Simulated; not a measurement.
**CH5FOSi: Born-Oppenheimer dynamics**

Aim: follow CH5FOSi for 50 steps with a Langevin thermostat (300 K) and see how far bonds stretch and how energy moves between motion and potential.

Program: an electronic-structure code, Gaussian basis. Level of theory: PBE/6-31G* with D3(BJ) dispersion. These are calculated values, not measurements.

## (1) The geometry

An earlier PBE0-D4 in a triple-zeta def2 set relaxation fixed the geometry.

SMILES `OC[SiH2]F`, 9 atoms, charge 0, spin multiplicity 1.

Atoms are counted from 1 here; the program's logs count them from 0.

Bond lengths: O1–C2 1.422 Å, O1–H5 0.961 Å, C2–Si3 1.876 Å, C2–H6 1.100 Å, C2–H7 1.095 Å, Si3–F4 1.608 Å, Si3–H8 1.486 Å, Si3–H9 1.482 Å. Angles: C2–O1–H5 108.4°, O1–C2–Si3 111.4°, O1–C2–H6 111.7°, O1–C2–H7 106.7°, Si3–C2–H6 111.0°, Si3–C2–H7 109.6°, H6–C2–H7 106.2°, C2–Si3–F4 106.2°, C2–Si3–H8 112.2°, C2–Si3–H9 111.8°, F4–Si3–H8 108.2°, F4–Si3–H9 107.2°, H8–Si3–H9 111.0°.

## (2) Dynamics

Contents of in.yaml:

```yaml
crystal:
  periodic: [false, false, false]
  atoms:
    - {symbol: O, position_ang: [-0.029669, 1.371592, -1.068609]}
    - {symbol: C, position_ang: [-0.394214, 0.764940, 0.164666]}
    - {symbol: Si, position_ang: [0.435768, -0.904114, 0.380050]}
    - {symbol: F, position_ang: [0.052510, -1.765959, -0.922605]}
    - {symbol: H, position_ang: [-0.274593, 0.777323, -1.783130]}
    - {symbol: H, position_ang: [-1.485683, 0.678577, 0.268078]}
    - {symbol: H, position_ang: [-0.065319, 1.443270, 0.958292]}
    - {symbol: H, position_ang: [-0.063025, -1.627581, 1.577863]}
    - {symbol: H, position_ang: [1.912824, -0.784346, 0.408294]}
basis:
  gaussian: {orbitals: "6-31G*"}
hamiltonian: {xc: {name: PBE}, dispersion: d3bj}
md: {timestep: 0.5 fs, n_steps: 50, ensemble: nvt_langevin, temperature: 300, initial_velocities: maxwell_boltzmann, friction: 0.01, seed: 263}
```

On the command line:

```sh
dft run in.yaml --threads 2 --pin off --events-out ev --progress --plain --max-ram 4352MiB
```

Output (excerpt; [...] marks lines left out):

```text
Functional definition: PBE
  name "PBE"
  cite "Perdew, Burke & Ernzerhof, Phys. Rev. Lett. 77, 3865 (1996) doi:10.1103/PhysRevLett.77.3865"
  parent pbe
[...]
860 factors; their error is unknown
[...]
mean field -13749.73584444 eV, -505.2934723775 hartree, gradient 4.3e-5 eV, S^2 0.000000; 0 other end points of the search recorded, 0 dependent functions left out
[...]
reference -13749.73587479 eV, -505.2934734927 hartree; 21, 21 occupied and 53, 53 virtual orbitals, 860 factors
md step     0: t =     0.00 fs  T =   266.7 K  F+E_penalty+E_count = -13749.88575687 eV  E_kin = 0.310224 eV  (26 SCF iters)
[...]
md step    12: t =     6.00 fs  T =   206.5 K  F+E_penalty+E_count = -13749.79472359 eV  E_kin = 0.240265 eV  (28 SCF iters)
[...]
md step    24: t =    12.00 fs  T =   201.8 K  F+E_penalty+E_count = -13749.73308773 eV  E_kin = 0.234709 eV  (28 SCF iters)
[...]
md step    36: t =    18.00 fs  T =   231.7 K  F+E_penalty+E_count = -13749.74682730 eV  E_kin = 0.269565 eV  (30 SCF iters)
[...]
md step    48: t =    24.00 fs  T =   313.0 K  F+E_penalty+E_count = -13749.78764976 eV  E_kin = 0.364177 eV  (27 SCF iters)
[...]
md step    49: t =    24.50 fs  T =   315.5 K  F+E_penalty+E_count = -13749.78546436 eV  E_kin = 0.367022 eV  (29 SCF iters)
[...]
md step    50: t =    25.00 fs  T =   332.4 K  F+E_penalty+E_count = -13749.78387919 eV  E_kin = 0.386651 eV  (27 SCF iters)
Total energy: -13749.78391015 eV, -505.2952387598 hartree
Atom 0 at     0.030176     1.476413    -1.028296 Å, force    -0.751707    -0.393715    -1.659201 eV/Å
Atom 1 at    -0.255106     0.854310     0.218953 Å, force    -1.116621    -1.015127    -0.003649 eV/Å
Atom 2 at     0.435713    -0.957616     0.368954 Å, force     0.358931     0.722597    -0.004464 eV/Å
Atom 3 at    -0.054822    -1.732423    -0.980395 Å, force    -0.010667    -0.021920    -0.001047 eV/Å
Atom 4 at    -0.576331     1.056842    -1.743363 Å, force     1.195439     0.616162     1.477075 eV/Å
Atom 5 at    -1.382018     0.747529     0.346786 Å, force     0.665776     0.174705     0.177219 eV/Å
Atom 6 at     0.090879     1.529084     1.018017 Å, force     0.108634    -0.024967     0.044555 eV/Å
Atom 7 at    -0.148748    -1.625485     1.572700 Å, force    -0.103785    -0.101465     0.091523 eV/Å
Atom 8 at     1.952344    -1.034357     0.464002 Å, force    -0.346002     0.043730    -0.122012 eV/Å
Dipole moment:    -0.218007     0.017103     0.179433 e Å
```

Run time: 61 s. Hardware: 2 threads of Arm Neoverse V1, shared host.

## (3) The trajectory

One row in 4; energies are counted from the first frame:

```tsv
time (fs)	T (K)	potential (meV)	Si3–H8 (Å)
0.0	267	0.0	1.486
2.0	246	23.0	1.518
4.0	216	40.6	1.553
6.0	207	91.0	1.560
8.0	232	70.5	1.531
10.0	214	116.2	1.477
12.0	202	152.7	1.436
14.0	151	195.0	1.449
16.0	154	194.9	1.500
18.0	232	138.9	1.551
20.0	222	151.7	1.579
22.0	293	87.6	1.570
24.0	313	98.1	1.525
```

Positions (Å) and forces (eV/Å) at 25.0 fs:

```xyz
9

O     0.030    1.476   -1.028   -0.752   -0.394   -1.659
C    -0.255    0.854    0.219   -1.117   -1.015   -0.004
Si    0.436   -0.958    0.369    0.359    0.723   -0.004
F    -0.055   -1.732   -0.980   -0.011   -0.022   -0.001
H    -0.576    1.057   -1.743    1.195    0.616    1.477
H    -1.382    0.748    0.347    0.666    0.175    0.177
H     0.091    1.529    1.018    0.109   -0.025    0.045
H    -0.149   -1.625    1.573   -0.104   -0.101    0.092
H     1.952   -1.034    0.464   -0.346    0.044   -0.122
```

## (4) Outcome

| quantity | value |
| --- | --- |
| length | 50 steps of 0.5 fs |
| temperature, first and last frame | 267, 332 K |
| temperature, second half | mean 227 K, from 140 to 332 K |
| swing of the potential | 210 meV |
| range of Si3–H8 | 1.435 to 1.580 Å |

In words: The temperature starts at 267 K and ranges from 140 to 332 K; in so small a system it swings widely. The first value differs from the one set because the log counts other degrees of freedom than the draw of velocities did. Si3–H8 swings most, by 0.15 Å; no bond breaks. A run of 25 fs gives no averages.
